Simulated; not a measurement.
# CHGeSi (doublet): the correlation ladder at a displaced geometry (v2), cc-pVDZ

How much of the correlation energy of CHGeSi (doublet) does each wave-function method recover here?

The runs use an electronic-structure code, Gaussian basis; cc-pVDZ, core rule «outside noble gas», up to 20 orbitals frozen.

To be run: UHF; CCSD(T) on ROHF; CCSD(T) on UHF; BCCD(T) on ROHF; CISD as a restricted active space (open shells left free, so some higher excitations enter); CCSDT(Q) on ROHF; CCSDT(Q) on UHF; CASSCF and MRCISD+Q, 9 electrons in 9 orbitals; CASSCF and NEVPT2, 9 electrons in 9 orbitals.

24 further runs of the same task are left out: 12 that didn't finish, 12 set aside as unsound or not needed. Runs told in other sessions of the task aren't counted.

## Step 1: The system

The geometry is a PBE0/def2-TZVP stationary point (not a proven minimum) with its atoms shifted at random (size 0.100 Å). No spin-orbit coupling is included. The filled d shell of Ge may be among the frozen orbitals whatever the setting's name suggests.

4 atoms, charge 0, spin multiplicity 2.

Atoms are counted from 1 here; the program's logs count them from 0.

Bond lengths: C1–Ge2 1.843 Å, Ge2–Si3 2.305 Å, Si3–H4 1.483 Å. Angles: C1–Ge2–Si3 160.9°, Ge2–Si3–H4 80.1°.

In the tables R marks a restricted open-shell determinant and U an unrestricted one; 'frontier' is the active space of 9 electrons in 9 orbitals; energies count from the table's Hartree-Fock row.

## Step 2: UHF

File in.yaml:

```yaml
crystal:
  periodic: [false, false, false]
  atoms:
    - {symbol: C, position_ang: [0.127130, -0.237310, 2.198174]}
    - {symbol: Ge, position_ang: [-0.037744, 0.096849, 0.393361]}
    - {symbol: Si, position_ang: [0.038876, -0.195065, -1.892097]}
    - {symbol: H, position_ang: [0.121985, 1.283454, -1.820433]}
basis:
  gaussian: {orbitals: cc-pVDZ}
magnetization: {spin_polarized: true, initial_magnetization: 1}
hamiltonian: {xc: hf}
output: {orbitals: {seedname: orbitals}}
```

Command:

```bash
$ dft run in.yaml --threads 1 --pin off --events-out ev --progress --plain --max-ram 2393MiB
```

The log of the run:

```text
Functional definition: HF
  name "HF"
  cite "Fock, Z. Phys. 61, 126 (1930) doi:10.1007/BF01340294"
  parent pbe
  exchange = exact_x
  correlation = 0
690 factors; integrals over basis functions are off by at most 1.3e-3 eV
mean field evaluation 1: about -65372.4189 eV, gradient 1.3e1 eV
mean field evaluation 2: about -65372.4246 eV, gradient 1.3e1 eV
mean field evaluation 4: about -65374.2476 eV, gradient 2.9e0 eV
mean field evaluation 8: about -65374.7329 eV, gradient 1.1e0 eV
mean field evaluation 16: about -65375.0892 eV, gradient 3.0e-2 eV
mean field evaluation 32: about -65374.4052 eV, gradient 2.6e0 eV
mean field evaluation 64: about -65375.4064 eV, gradient 5.0e-2 eV
mean field evaluation 96: about -65371.6512 eV, gradient 1.0e1 eV
mean field evaluation 128: about -65375.3927 eV, gradient 1.2e-1 eV
mean field evaluation 160: about -65374.8235 eV, gradient 1.5e0 eV
mean field evaluation 192: about -65370.0887 eV, gradient 1.9e1 eV
mean field evaluation 224: about -65374.2005 eV, gradient 6.1e-1 eV
mean field evaluation 256: about -65374.1929 eV, gradient 5.7e-1 eV
mean field evaluation 288: about -65373.9303 eV, gradient 2.0e0 eV
mean field evaluation 320: about -65374.5059 eV, gradient 1.0e-1 eV
mean field evaluation 352: about -65374.9648 eV, gradient 1.5e0 eV
mean field evaluation 384: about -65374.8716 eV, gradient 5.9e-1 eV
mean field evaluation 416: about -65375.0699 eV, gradient 2.9e-1 eV
mean field -65375.40875765 eV, -2402.5019587999 hartree, gradient 5.3e-6 eV, S^2 2.328146; 12 other end points of the search recorded, 0 dependent functions left out
reference -65375.40875765 eV, -2402.5019587999 hartree; 27, 26 occupied and 37, 38 virtual orbitals, 690 factors
Total energy: -65375.40875765 eV, -2402.5019587999 hartree
```

It took 29 s on 1 thread of Arm Neoverse N1, shared host.

From the report: ⟨S²⟩ of the determinant 2.328 (pure doublet: 0.75). The determinant of HF (⟨S²⟩ 2.33) is far from a pure spin state, so its energy mixes those of several spin states; that is harmless only where they are near-degenerate.

## Step 3: CCSD(T) on ROHF

in.yaml: that of step 2 with these lines changed.

```diff
@@ -9,4 +9,3 @@
   gaussian: {orbitals: cc-pVDZ}
-magnetization: {spin_polarized: true, initial_magnetization: 1}
-hamiltonian: {xc: hf}
-output: {orbitals: {seedname: orbitals}}
+magnetization: {spin_polarized: false, initial_magnetization: 1}
+correlation: {method: ccsd_t, electrons: outside_noble_gas}
```

Same command.

The log of the run, cut to the lines that bear on the results:

```text
Functional definition: HF
  name "HF"
  cite "Fock, Z. Phys. 61, 126 (1930) doi:10.1007/BF01340294"
  parent pbe
[...]
690 factors; integrals over basis functions are off by at most 1.3e-3 eV
[...]
mean field -65374.44934384 eV, -2402.4667009929 hartree, gradient 1.7e-6 eV, S^2 0.750000; 15 other end points of the search recorded, 0 dependent functions left out
[...]
determinant -65374.44934384 eV, -2402.4667009929 hartree, with singles and doubles -65383.03477816 eV, -2402.7822098845 hartree
determinant -65373.82751650 eV, -2402.4438492597 hartree, with singles and doubles -65382.35393246 eV, -2402.7571892667 hartree
determinant -65373.82432964 eV, -2402.4437321447 hartree, with singles and doubles -65382.44220197 eV, -2402.7604331115 hartree
determinant -65373.17657287 eV, -2402.4199275223 hartree, with singles and doubles -65382.32786165 eV, -2402.7562311821 hartree
determinant -65373.11112485 eV, -2402.4175223519 hartree, with singles and doubles -65381.65188626 eV, -2402.7313895449 hartree
determinant -65371.16339492 eV, -2402.3459445974 hartree, with singles and doubles -65380.18428736 eV, -2402.6774562800 hartree
unrestricted determinant -65375.40875765 eV, -2402.5019587999 hartree, S^2 2.3281
20 core orbitals not correlated: weight in the atoms' cores, before any rotation towards them, 0.999 or more for the frozen orbitals, at most 0.001 for the correlated occupied ones
reference -65374.44934384 eV, -2402.4667009929 hartree; 7, 6 occupied and 37, 38 virtual orbitals, 690 factors
second order -7.19977871 eV of doubles, -0.05419652 eV of singles
cycle   1  -8.58737165 eV  change   -1.9e-3 eV  update   9.5e-3
[...]
cycle  18  -8.61302300 eV  change    1.3e-5 eV  update   9.9e-6
perturbative correction -0.61613710 eV, -0.0226426208 hartree
WARN: the results are in doubt because among natural orbitals full CI differs from the method by -0.081 eV
Total energy: -65383.67850394 eV, -2402.8058663707 hartree
In doubt: among natural orbitals full CI differs from the method by -0.081 eV
```

It took 67 s on 1 thread of Arm Neoverse N1, shared host.

From the report: correlation -9.2292 eV; T1 0.074; largest double amplitude 0.12. Mind the lines of doubt at the end of the log.

## Step 4: CCSD(T) on UHF

in.yaml: that of step 3 with these lines changed.

```diff
@@ -9,3 +9,3 @@
   gaussian: {orbitals: cc-pVDZ}
-magnetization: {spin_polarized: false, initial_magnetization: 1}
+magnetization: {spin_polarized: true, initial_magnetization: 1}
 correlation: {method: ccsd_t, electrons: outside_noble_gas}
```

The command is unchanged.

The log of the run, cut to the lines that bear on the results:

```text
Functional definition: HF
  name "HF"
  cite "Fock, Z. Phys. 61, 126 (1930) doi:10.1007/BF01340294"
  parent pbe
[...]
690 factors; integrals over basis functions are off by at most 1.3e-3 eV
[...]
mean field -65375.40875765 eV, -2402.5019587999 hartree, gradient 5.3e-6 eV, S^2 2.328146; 24 other end points of the search recorded, 0 dependent functions left out
determinant -65375.40875765 eV, -2402.5019587999 hartree, with singles and doubles -65382.72884326 eV, -2402.7709669844 hartree
determinant -65375.08933523 eV, -2402.4902202426 hartree, with singles and doubles -65383.00964599 eV, -2402.7812862945 hartree
determinant -65375.08281455 eV, -2402.4899806121 hartree, with singles and doubles -65382.99609980 eV, -2402.7807884813 hartree
determinant -65375.07938687 eV, -2402.4898546473 hartree, with singles and doubles -65383.04353352 eV, -2402.7825316383 hartree
[...]
determinant -65375.05871953 eV, -2402.4890951365 hartree, with singles and doubles -65383.10294177 eV, -2402.7847148513 hartree
determinant -65374.69653931 eV, -2402.4757852586 hartree, with singles and doubles -65382.97790792 eV, -2402.7801199420 hartree
determinant -65374.51449899 eV, -2402.4690954003 hartree, with singles and doubles -65383.05160136 eV, -2402.7828281259 hartree
20 core orbitals not correlated: weight in the atoms' cores, before any rotation towards them, 0.999 or more for the frozen orbitals, at most 0.001 for the correlated occupied ones
reference -65375.05871953 eV, -2402.4890951365 hartree; 7, 6 occupied and 37, 38 virtual orbitals, 690 factors
second order -6.64311539 eV of doubles, -0.00000000 eV of singles
cycle   1  -8.04422426 eV  change   -2.0e-6 eV  update   2.5e-5
cycle   2  -8.04422435 eV  change   -9.3e-8 eV  update   8.5e-6
perturbative correction -0.50795098 eV, -0.0186668544 hartree
Total energy: -65383.61089487 eV, -2402.8033817831 hartree
```

Wall time 2.5 min (1 thread of Arm Neoverse N1, shared host).

From the report: ⟨S²⟩ of the determinant 1.587 (pure doublet: 0.75); correlation -8.5522 eV; T1 0.066; largest double amplitude 0.10. The determinant of CCSD(T) (⟨S²⟩ 1.59) is far from a pure spin state, so its energy mixes those of several spin states; high orders of coupled cluster remove much of that, low ones don't.

## Step 5: BCCD(T) on ROHF

in.yaml: that of step 4 with these lines changed.

```diff
@@ -9,3 +9,3 @@
   gaussian: {orbitals: cc-pVDZ}
-magnetization: {spin_polarized: true, initial_magnetization: 1}
-correlation: {method: ccsd_t, electrons: outside_noble_gas}
+magnetization: {spin_polarized: false, initial_magnetization: 1}
+correlation: {method: bccd_t, electrons: outside_noble_gas}
```

Launched as before.

The log of the run, cut to the lines that bear on the results:

```text
Functional definition: HF
  name "HF"
  cite "Fock, Z. Phys. 61, 126 (1930) doi:10.1007/BF01340294"
  parent pbe
[...]
690 factors; integrals over basis functions are off by at most 1.3e-3 eV
[...]
mean field -65374.44934384 eV, -2402.4667009929 hartree, gradient 1.7e-6 eV, S^2 0.750000; 15 other end points of the search recorded, 0 dependent functions left out
[...]
determinant -65374.44934384 eV, -2402.4667009929 hartree, with singles and doubles -65383.03477816 eV, -2402.7822098845 hartree
determinant -65373.82751650 eV, -2402.4438492597 hartree, with singles and doubles -65382.35393246 eV, -2402.7571892667 hartree
determinant -65373.82432964 eV, -2402.4437321447 hartree, with singles and doubles -65382.44220197 eV, -2402.7604331115 hartree
determinant -65373.17657287 eV, -2402.4199275223 hartree, with singles and doubles -65382.32786165 eV, -2402.7562311821 hartree
determinant -65373.11112485 eV, -2402.4175223519 hartree, with singles and doubles -65381.65188626 eV, -2402.7313895449 hartree
determinant -65371.16339492 eV, -2402.3459445974 hartree, with singles and doubles -65380.18428736 eV, -2402.6774562800 hartree
unrestricted determinant -65375.40875765 eV, -2402.5019587999 hartree, S^2 2.3281
20 core orbitals not correlated: weight in the atoms' cores, before any rotation towards them, 0.999 or more for the frozen orbitals, at most 0.001 for the correlated occupied ones
reference -65374.44934384 eV, -2402.4667009929 hartree; 7, 6 occupied and 37, 38 virtual orbitals, 690 factors
second order -7.19977871 eV of doubles, -0.05419652 eV of singles
cycle   1  -8.43971408 eV  change    1.5e-1 eV  update   5.1e-2
[...]
cycle  26  -8.56103915 eV  change    9.2e-6 eV  update   1.1e-5
perturbative correction -0.64649245 eV, -0.0237581594 hartree
WARN: the results are in doubt because among natural orbitals full CI differs from the method by -0.110 eV
Total energy: -65383.65687545 eV, -2402.8050715382 hartree
In doubt: among natural orbitals full CI differs from the method by -0.110 eV
```

Wall time 70 s (1 thread of Arm Neoverse N1, shared host).

From the report: correlation -9.2075 eV; largest double amplitude 0.11. Mind the lines of doubt at the end of the log.

## Step 6: CISD as a restricted active space (open shells left free, so some higher excitations enter)

in.yaml: that of step 5 with these lines changed.

```diff
@@ -10,2 +10,2 @@
 magnetization: {spin_polarized: false, initial_magnetization: 1}
-correlation: {method: bccd_t, electrons: outside_noble_gas}
+correlation: {active_space: {ras: {orbitals: [6, 1, 37], electrons: 13, max_holes: 2, max_particles: 2}, fixed_orbitals: true}}
```

Launched as before.

The log of the run:

```text
Functional definition: HF
  name "HF"
  cite "Fock, Z. Phys. 61, 126 (1930) doi:10.1007/BF01340294"
  parent pbe
  exchange = exact_x
  correlation = 0
690 factors; integrals over basis functions are off by at most 1.3e-3 eV
mean field evaluation 1: about -65372.4094 eV, gradient 1.7e1 eV
mean field evaluation 2: about -65372.4152 eV, gradient 1.7e1 eV
mean field evaluation 4: about -65374.1350 eV, gradient 4.0e0 eV
mean field evaluation 8: about -65374.4445 eV, gradient 3.2e-1 eV
mean field evaluation 16: about -65374.4493 eV, gradient 1.7e-6 eV
mean field evaluation 32: about -65372.9591 eV, gradient 3.7e0 eV
mean field evaluation 64: about -65373.6649 eV, gradient 3.3e0 eV
mean field -65374.44934384 eV, -2402.4667009929 hartree, gradient 1.7e-6 eV, S^2 0.750000; 10 other end points of the search recorded, 0 dependent functions left out
reference -65374.44934384 eV, -2402.4667009929 hartree; 27, 26 occupied and 37, 38 virtual orbitals, 690 factors
state -65381.81763160 eV, -2402.7374805734 hartree
Total energy: -65381.81763160 eV, -2402.7374805734 hartree
```

Wall time 22 s (1 thread of Arm Neoverse N1, shared host).

From the report: 128,582 determinants.

[end of part 1 of 2]
